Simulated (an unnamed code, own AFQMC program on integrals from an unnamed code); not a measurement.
**SiGeH2 (singlet): quantum Monte Carlo beside coupled cluster at distance Ge2–H4 = 3.422 Å, cc-pVDZ**

Aim: compute SiGeH2 (singlet) with auxiliary-field quantum Monte Carlo on the same integrals as coupled cluster, and set the energies side by side.

Method: cc-pVDZ, frozen cores; program: unnamed code, Gaussian basis, and an in-house AFQMC program on its integrals; all values are calculated.

The runs, in order: PBE (unrestricted); r2SCAN (unrestricted); PBE0 (unrestricted); B3LYP (unrestricted); wB97M-V (unrestricted); B2PLYP (unrestricted); CCSD(T) on RHF; CCSDT(Q) on RHF; Phaseless AFQMC, CISD trial on RHF; UHF; CCSD(T) on UHF; CCSDT(Q) on UHF; Phaseless AFQMC, CISD trial on UHF.

4 further runs of the same task are left out: 4 that didn't finish.

### Step 1. The system

The geometry derives from a PBE0/def2-TZVP stationary point (not a proven minimum). One bond is set to the value named and the two fragments are kept rigid. No spin-orbit coupling is included. The filled d shell of Ge may be among the frozen orbitals whatever the setting's name suggests; the logs give the count.

4 atoms, charge 0, spin multiplicity 1.

Atoms are counted from 1 here; the program's logs count them from 0.

Bond lengths: Si1–Ge2 2.151 Å, Si1–H3 1.691 Å, Ge2–H3 1.746 Å. Angles: Ge2–Si1–H3 52.4°, Si1–Ge2–H3 50.1°, Si1–H3–Ge2 77.4°.

### Step 2. PBE (unrestricted)

The input, in.yaml:

```yaml
crystal:
  periodic: [false, false, false]
  atoms:
    - {symbol: Si, position_ang: [0.000000, -0.010181, 1.583414]}
    - {symbol: Ge, position_ang: [0.000000, -0.030113, -0.567179]}
    - {symbol: H, position_ang: [0.000000, 1.320372, 0.539948]}
    - {symbol: H, position_ang: [0.000000, 1.133444, -3.785287]}
basis:
  gaussian: {orbitals: cc-pVDZ}
magnetization: {spin_polarized: true, initial_magnetization: 0}
hamiltonian: {xc: {name: PBE}}
output: {orbitals: {seedname: orbitals}}
```

Started as:

```bash
> dft run in.yaml --threads 1 --pin off --events-out ev --progress --plain --max-ram 1382MiB
```

Standard output:

```text
Functional definition: PBE
  name "PBE"
  cite "Perdew, Burke & Ernzerhof, Phys. Rev. Lett. 77, 3865 (1996) doi:10.1103/PhysRevLett.77.3865"
  parent pbe
  parameter kappa = 0.804
  parameter beta = 0.06672455060314922
  exchange = pbe_x(kappa = kappa, mu = beta*pi^2/3)
  correlation = pbe_c(beta = beta)
601 factors; integrals over basis functions are off by at most 1.3e-3 eV
mean field evaluation 1: about -64408.2753 eV, gradient 1.1e1 eV
mean field evaluation 2: about -64399.9463 eV, gradient 1.9e1 eV
mean field evaluation 4: about -64403.5467 eV, gradient 1.2e1 eV
mean field evaluation 8: about -64409.2788 eV, gradient 2.7e-5 eV
mean field evaluation 16: about -64409.8444 eV, gradient 8.2e-1 eV
mean field evaluation 32: about -64409.8686 eV, gradient 5.7e-1 eV
mean field evaluation 64: about -64409.9014 eV, gradient 5.7e-4 eV
mean field evaluation 96: about -64409.7762 eV, gradient 8.1e-1 eV
mean field -64409.90144717 eV, -2367.0202195842 hartree, gradient 8.2e-6 eV, S^2 0.950092; 11 other end points of the search recorded, 0 dependent functions left out
reference -64409.90148235 eV, -2367.0202208770 hartree; 24, 24 occupied and 31, 31 virtual orbitals, 601 factors
Total energy: -64409.90148235 eV, -2367.0202208770 hartree
```

It took 7.5 s on 1 thread of Arm Neoverse V2, shared host.

From the report: ⟨S²⟩ of the determinant 0.950 (pure singlet: 0.00). The determinant is far from a pure spin state, so its energy mixes those of several spin states (harmless only where they are near-degenerate, as at dissociation).

### Step 3. r2SCAN (unrestricted)

in.yaml: that of step 2 with these lines changed.

```diff
@@ -10,3 +10,2 @@
 magnetization: {spin_polarized: true, initial_magnetization: 0}
-hamiltonian: {xc: {name: PBE}}
-output: {orbitals: {seedname: orbitals}}
+hamiltonian: {xc: {name: r2SCAN}}
```

Launched as before.

Standard output (excerpt; [...] marks lines left out):

```text
Functional definition: r2SCAN
  name "r2SCAN"
  cite "Furness, Kaplan, Ning, Perdew & Sun, J. Phys. Chem. Lett. 11, 8208 (2020) doi:10.1021/acs.jpclett.0c02405"
  cite "Furness, Kaplan, Ning, Perdew & Sun, J. Phys. Chem. Lett. 11, 9248 (2020) doi:10.1021/acs.jpclett.0c03077"
  parent r2scan
[...]
601 factors; integrals over basis functions are off by at most 1.3e-3 eV
[...]
mean field -64421.33323999 eV, -2367.4403302218 hartree, gradient 8.2e-6 eV, S^2 0.942743; 11 other end points of the search recorded, 0 dependent functions left out
reference -64421.33325136 eV, -2367.4403306394 hartree; 24, 24 occupied and 31, 31 virtual orbitals, 601 factors
Total energy: -64421.33325136 eV, -2367.4403306394 hartree
```

Wall time 20 s (1 thread of Arm Neoverse V2, shared host).

From the report: ⟨S²⟩ of the determinant 0.943 (pure singlet: 0.00). The determinant is far from a pure spin state, so its energy mixes those of several spin states (harmless only where they are near-degenerate, as at dissociation).

### Step 4. PBE0 (unrestricted)

in.yaml: that of step 3 with these lines changed.

```diff
@@ -10,2 +10,3 @@
 magnetization: {spin_polarized: true, initial_magnetization: 0}
-hamiltonian: {xc: {name: r2SCAN}}
+hamiltonian: {xc: {name: PBE0}}
+output: {orbitals: {seedname: orbitals}}
```

Launched as before.

Standard output (excerpt; [...] marks lines left out):

```text
Functional definition: PBE0
  name "PBE0"
  cite "Adamo & Barone, J. Chem. Phys. 110, 6158 (1999) doi:10.1063/1.478522"
  cite "Perdew, Burke & Ernzerhof, Phys. Rev. Lett. 77, 3865 (1996) doi:10.1103/PhysRevLett.77.3865"
  parent pbe
[...]
601 factors; integrals over basis functions are off by at most 1.3e-3 eV
[...]
mean field -64411.94370644 eV, -2367.0952712280 hartree, gradient 4.5e-6 eV, S^2 0.975310; 8 other end points of the search recorded, 0 dependent functions left out
reference -64411.94373290 eV, -2367.0952722004 hartree; 24, 24 occupied and 31, 31 virtual orbitals, 601 factors
Total energy: -64411.94373290 eV, -2367.0952722004 hartree
```

It took 11 s on 1 thread of Arm Neoverse V2, shared host.

From the report: ⟨S²⟩ of the determinant 0.975 (pure singlet: 0.00). The determinant is far from a pure spin state, so its energy mixes those of several spin states (harmless only where they are near-degenerate, as at dissociation).

### Step 5. B3LYP (unrestricted)

in.yaml: that of step 4 with these lines changed.

```diff
@@ -10,3 +10,2 @@
 magnetization: {spin_polarized: true, initial_magnetization: 0}
-hamiltonian: {xc: {name: PBE0}}
-output: {orbitals: {seedname: orbitals}}
+hamiltonian: {xc: {name: B3LYP}}
```

Launched as before.

Standard output (excerpt; [...] marks lines left out):

```text
Functional definition: B3LYP
  name "B3LYP"
  cite "Stephens, Devlin, Chabalowski & Frisch, J. Phys. Chem. 98, 11623 (1994) doi:10.1021/j100096a001"
  cite "Becke, Phys. Rev. A 38, 3098 (1988) doi:10.1103/PhysRevA.38.3098"
  cite "Lee, Yang & Parr, Phys. Rev. B 37, 785 (1988) doi:10.1103/PhysRevB.37.785"
  cite "Vosko, Wilk & Nusair, Can. J. Phys. 58, 1200 (1980) doi:10.1139/p80-159"
[...]
601 factors; integrals over basis functions are off by at most 1.3e-3 eV
[...]
mean field -64424.21059208 eV, -2367.5460709605 hartree, gradient 3.3e-6 eV, S^2 0.947284; 11 other end points of the search recorded, 0 dependent functions left out
reference -64424.21082789 eV, -2367.5460796264 hartree; 24, 24 occupied and 31, 31 virtual orbitals, 601 factors
Total energy: -64424.21082789 eV, -2367.5460796264 hartree
```

Run time: 13 s. Hardware: 1 thread of Arm Neoverse V2, shared host.

From the report: ⟨S²⟩ of the determinant 0.947 (pure singlet: 0.00). The determinant is far from a pure spin state, so its energy mixes those of several spin states (harmless only where they are near-degenerate, as at dissociation).

### Step 6. wB97M-V (unrestricted)

in.yaml: that of step 5 with these lines changed.

```diff
@@ -10,2 +10,3 @@
 magnetization: {spin_polarized: true, initial_magnetization: 0}
-hamiltonian: {xc: {name: B3LYP}}
+hamiltonian: {xc: {name: wB97M-V}}
+output: {orbitals: {seedname: orbitals}}
```

Same command.

Standard output (excerpt; [...] marks lines left out):

```text
Functional definition: wB97M-V
  name "wB97M-V"
  cite "Mardirossian & Head-Gordon, J. Chem. Phys. 144, 214110 (2016) doi:10.1063/1.4952647"
  cite "Becke, J. Chem. Phys. 107, 8554 (1997) doi:10.1063/1.475007"
  cite "Vydrov & Van Voorhis, J. Chem. Phys. 133, 244103 (2010) doi:10.1063/1.3521275"
  # Of w^i u^j: cxij and so on, Table III.
[...]
  gx(w, u) = 1 - cx + cx01*u + cx10*w
  gss(w, u) = css00 + css04*u^4 + css10*w + css20*w^2 + css43*w^4*u^3
  gos(w, u) = cos00 + cos10*w + (cos20 + cos21*u)*w^2 + (cos60 + cos61*u)*w^6
[...]
      + integral(e_c_pw_mod_opposite_spin*gos(b97_w_opposite, b97_u_opposite)) + vv10(b, c)
601 factors; integrals over basis functions are off by at most 1.3e-3 eV
182 factors; integrals over basis functions are off by at most 4.3e-5 eV
[...]
mean field -64418.40193820 eV, -2367.3326068676 hartree, gradient 4.3e-6 eV, S^2 0.972160; 7 other end points of the search recorded, 0 dependent functions left out
reference -64418.40197366 eV, -2367.3326081710 hartree; 24, 24 occupied and 31, 31 virtual orbitals, 601 factors
Total energy: -64418.40197366 eV, -2367.3326081710 hartree
```

Run time: 58 s. Hardware: 1 thread of Arm Neoverse V2, shared host; peak memory 0.26 GiB.

From the report: ⟨S²⟩ of the determinant 0.972 (pure singlet: 0.00). The determinant is far from a pure spin state, so its energy mixes those of several spin states (harmless only where they are near-degenerate, as at dissociation).

### Step 7. B2PLYP (unrestricted)

in.yaml: that of step 6 with these lines changed.

```diff
@@ -10,3 +10,3 @@
 magnetization: {spin_polarized: true, initial_magnetization: 0}
-hamiltonian: {xc: {name: wB97M-V}}
-output: {orbitals: {seedname: orbitals}}
+hamiltonian: {xc: {name: B2PLYP}}
+correlation: {electrons: outside_noble_gas}
```

Same command.

Standard output (excerpt; [...] marks lines left out):

```text
Functional definition: B2PLYP
  name "B2PLYP"
  cite "Grimme, J. Chem. Phys. 124, 034108 (2006) doi:10.1063/1.2148954"
  cite "Becke, Phys. Rev. A 38, 3098 (1988) doi:10.1103/PhysRevA.38.3098"
  cite "Lee, Yang & Parr, Phys. Rev. B 37, 785 (1988) doi:10.1103/PhysRevB.37.785"
[...]
601 factors; integrals over basis functions are off by at most 1.3e-3 eV
[...]
mean field -64405.90915010 eV, -2366.8735053731 hartree, gradient 2.0e-6 eV, S^2 1.002686; 11 other end points of the search recorded, 0 dependent functions left out
19 core orbitals not correlated: weight in the atoms' cores, before any rotation towards them, 0.999 or more for the frozen orbitals, at most 0.001 for the correlated occupied ones
reference -64405.90929906 eV, -2366.8735108472 hartree; 5, 5 occupied and 31, 31 virtual orbitals, 601 factors
second order -5.58527551 eV of doubles, -0.00000000 eV of singles
Total energy: -64407.41732345 eV, -2366.9289297213 hartree
```

Wall time 15 s (1 thread of Arm Neoverse V2, shared host).

From the report: ⟨S²⟩ of the determinant 1.003 (pure singlet: 0.00). The determinant is far from a pure spin state, so its energy mixes those of several spin states (harmless only where they are near-degenerate, as at dissociation).

### Step 8. CCSD(T) on RHF

in.yaml: that of step 7 with these lines changed.

```diff
@@ -9,4 +9,3 @@
   gaussian: {orbitals: cc-pVDZ}
-magnetization: {spin_polarized: true, initial_magnetization: 0}
-hamiltonian: {xc: {name: B2PLYP}}
-correlation: {electrons: outside_noble_gas}
+magnetization: {spin_polarized: false}
+correlation: {method: ccsd_t, electrons: outside_noble_gas, hamiltonian_folder: ham}
```

Same command.

Standard output (excerpt; [...] marks lines left out):

```text
Functional definition: HF
  name "HF"
  cite "Fock, Z. Phys. 61, 126 (1930) doi:10.1007/BF01340294"
  parent pbe
[...]
601 factors; integrals over basis functions are off by at most 1.3e-3 eV
[...]
mean field -64358.87478014 eV, -2365.1450241579 hartree, gradient 5.1e-6 eV, S^2 0.000000; 6 other end points of the search recorded, 0 dependent functions left out; unrestricted orbitals would lower it
[...]
determinant -64358.87478014 eV, -2365.1450241579 hartree, with singles and doubles -64366.69312562 eV, -2365.4323430550 hartree
determinant -64356.45624425 eV, -2365.0561446035 hartree, with singles and doubles -64362.86568658 eV, -2365.2916872647 hartree
determinant -64356.43510087 eV, -2365.0553675986 hartree, with singles and doubles -64364.95532060 eV, -2365.3684798983 hartree
unrestricted determinant -64362.00726953 eV, -2365.2601410197 hartree, S^2 1.0286
19 core orbitals not correlated: weight in the atoms' cores, before any rotation towards them, 1.000 or more for the frozen orbitals, at most 0.000 for the correlated occupied ones
reference -64358.87478014 eV, -2365.1450241579 hartree; 5, 5 occupied and 31, 31 virtual orbitals, 601 factors
second order -6.25810387 eV of doubles, -0.00000000 eV of singles
cycle   1  -6.15715474 eV  change    -1.4e0 eV  update   1.6e-1
[...]
cycle  18  -7.76975859 eV  change    1.3e-6 eV  update   1.5e-6
perturbative correction -0.88577452 eV, -0.0325516131 hartree
WARN: these amplitudes may be one of several solutions (largest doubles amplitude 0.63, level shift 4.55 eV)
Total energy: -64367.53031324 eV, -2365.4631091326 hartree
```

Run time: 10 s. Hardware: 1 thread of Arm Neoverse V2, shared host.

From the report: correlation -8.6555 eV; T1 0.058; largest double amplitude 0.63. The report flags that the cluster equations may have other roots.

This run also writes the integrals to the folder ham.

### Step 9. CCSDT(Q) on RHF

in.yaml: that of step 8 with these lines changed.

```diff
@@ -10,2 +10,2 @@
 magnetization: {spin_polarized: false}
-correlation: {method: ccsd_t, electrons: outside_noble_gas, hamiltonian_folder: ham}
+correlation: {method: ccsdt_q, electrons: outside_noble_gas}
```

Same command.

Standard output (excerpt; [...] marks lines left out):

```text
Functional definition: HF
  name "HF"
  cite "Fock, Z. Phys. 61, 126 (1930) doi:10.1007/BF01340294"
  parent pbe
[...]
1070 factors; integrals over basis functions are off by at most 1.7e-7 eV
[...]
mean field -64358.87483698 eV, -2365.1450262467 hartree, gradient 1.5e-6 eV, S^2 0.000000; 6 other end points of the search recorded, 0 dependent functions left out; unrestricted orbitals would lower it
[...]
determinant -64358.87483698 eV, -2365.1450262467 hartree, with singles and doubles -64366.69320411 eV, -2365.4323459393 hartree
determinant -64356.45633327 eV, -2365.0561478749 hartree, with singles and doubles -64362.86585589 eV, -2365.2916934866 hartree
determinant -64356.43516903 eV, -2365.0553701033 hartree, with singles and doubles -64364.95539119 eV, -2365.3684824926 hartree
unrestricted determinant -64362.00737866 eV, -2365.2601450304 hartree, S^2 1.0286
19 core orbitals not correlated: weight in the atoms' cores, before any rotation towards them, 1.000 or more for the frozen orbitals, at most 0.000 for the correlated occupied ones
reference -64358.87483698 eV, -2365.1450262467 hartree; 5, 5 occupied and 31, 31 virtual orbitals, 1070 factors
second order -6.25819765 eV of doubles, -0.00000000 eV of singles
cycle   1  -6.15717310 eV  change    -1.4e0 eV  update   1.7e-1
[...]
cycle  27  -8.51680140 eV  change  -6.0e-10 eV  update   1.3e-7
perturbative correction -0.09155777 eV, -0.0033646858 hartree
WARN: these amplitudes may be one of several solutions (largest doubles amplitude 0.75, level shift 4.55 eV)
Total energy: -64367.48319614 eV, -2365.4613776110 hartree
```

Run time: 19 s. Hardware: 1 thread of Arm Neoverse V2, shared host.

From the report: correlation -8.6084 eV; T1 0.063; largest double amplitude 0.75. The report flags that the cluster equations may have other roots.

### Step 10. Phaseless AFQMC, CISD trial on RHF

It reads the integrals that the CCSD(T) run on this determinant wrote.

Started as:

```bash
> afqmc ham --method phaseless --trial cisd --walkers 60 --populations 1 --least-time 40 --time-step 0.005 --steps-per-block 50 --equilibration-blocks 40 --max-blocks 300 --target-error 0.00076 --factor-cut 1e-05 --seed 9353 --release-times 0.24,0.51,0.99,1.62,2.4 --release-step 0.03 --release-every 4 --taylor-order 6
```

Standard output:

```text
orbitals 36  electrons 5 5  factors 271 of 601
reference energy -2365.14502416 Eh
CCSD correlation -0.28553315 Eh in 16 cycles, weight of the determinant in the CISD state 0.6029
energy of the start -2365.430557 Eh
 block  time / (1/Eh)  mean weight  energy / Eh
     1     0.250  1.0022  -2365.423678
     2     0.500  0.9995  -2365.422678
     3     0.750  0.9996  -2365.424203
     4     1.000  0.9989  -2365.426841
     5     1.250  0.9988  -2365.429295
     6     1.500  1.0020  -2365.434069
     7     1.750  0.9996  -2365.443496
     8     2.000  0.9999  -2365.442808
     9     2.250  1.0004  -2365.442062
    10     2.500  1.0018  -2365.447617
    17     4.250  1.0006  -2365.471455
    25     6.250  0.9991  -2365.455648
    33     8.250  1.0010  -2365.454765
    41    10.250  0.9989  -2365.465289
    49    12.250  0.9997  -2365.459276
    57    14.250  1.0007  -2365.439568
    65    16.250  0.9998  -2365.442370
    73    18.250  0.9965  -2365.464036
    81    20.250  1.0037  -2365.441630
    89    22.250  1.0003  -2365.441679
    97    24.250  0.9988  -2365.444126
   105    26.250  1.0014  -2365.452139
   113    28.250  1.0010  -2365.467363
   121    30.250  0.9998  -2365.444842
   129    32.250  0.9997  -2365.437655
   137    34.250  1.0000  -2365.430529
   145    36.250  0.9987  -2365.442217
   153    38.250  1.0005  -2365.450453
   161    40.250  0.9991  -2365.439613
   169    42.250  1.0011  -2365.450071
   177    44.250  0.9993  -2365.457597
   185    46.250  1.0001  -2365.448639
   193    48.250  0.9989  -2365.446581
   201    50.250  0.9990  -2365.435745
   209    52.250  0.9980  -2365.439423
   217    54.250  0.9990  -2365.442891
   225    56.250  1.0006  -2365.436990
   233    58.250  0.9991  -2365.436889
   241    60.250  1.0018  -2365.448917
   249    62.250  0.9987  -2365.463139
   257    64.250  0.9943  -2365.476040
   265    66.250  0.9981  -2365.452599
   273    68.250  1.0019  -2365.433051
   281    70.250  0.9989  -2365.448938
   289    72.250  0.9998  -2365.443979
   297    74.250  1.0015  -2365.451653
   305    76.250  0.9985  -2365.450836
   313    78.250  0.9997  -2365.448432
   321    80.250  0.9987  -2365.448932
   329    82.250  1.0018  -2365.457155
   337    84.250  0.9984  -2365.448119
blocks merged  error / Eh  count
     1  0.000565  300
     2  0.000723  150
     4  0.000931  75
     8  0.001223  37
    16  0.001587  18
    32  0.001451  9
released: time / (1/Eh)  energy / Eh  error  mean overlap
  0.24  -2365.449009  0.001889  0.9952
  0.51  -2365.451437  0.001719  0.9977
  0.99  -2365.453352  0.001523  0.9986
  1.62  -2365.455654  0.001332  1.0071
  2.40  -2365.459576  0.002099  0.9828
energy -2365.448554 +/- 0.001587 Eh
```

Energy -64367.1342 ± 0.0432 eV. The run doesn't count as converged. Caveats: constraint bias not in the error; error not settled; error above the target; other roots.

### Step 11. UHF

in.yaml: that of step 9 with these lines changed.

```diff
@@ -9,3 +9,4 @@
   gaussian: {orbitals: cc-pVDZ}
-magnetization: {spin_polarized: false}
-correlation: {method: ccsdt_q, electrons: outside_noble_gas}
+magnetization: {spin_polarized: true, initial_magnetization: 0}
+hamiltonian: {xc: hf}
+output: {orbitals: {seedname: orbitals}}
```

Started as:

```bash
> dft run in.yaml --threads 1 --pin off --events-out ev --progress --plain --max-ram 1382MiB
```

Standard output (excerpt; [...] marks lines left out):

```text
Functional definition: HF
  name "HF"
  cite "Fock, Z. Phys. 61, 126 (1930) doi:10.1007/BF01340294"
  parent pbe
[...]
601 factors; integrals over basis functions are off by at most 1.3e-3 eV
[...]
mean field -64362.00726953 eV, -2365.2601410197 hartree, gradient 4.9e-6 eV, S^2 1.028604; 12 other end points of the search recorded, 0 dependent functions left out
reference -64362.00726953 eV, -2365.2601410197 hartree; 24, 24 occupied and 31, 31 virtual orbitals, 601 factors
Total energy: -64362.00726953 eV, -2365.2601410197 hartree
```

It took 7.5 s on 1 thread of Arm Neoverse V2, shared host.

From the report: ⟨S²⟩ of the determinant 1.029 (pure singlet: 0.00). The determinant is far from a pure spin state, so its energy mixes those of several spin states (harmless only where they are near-degenerate, as at dissociation).

[end of part 1 of 2]
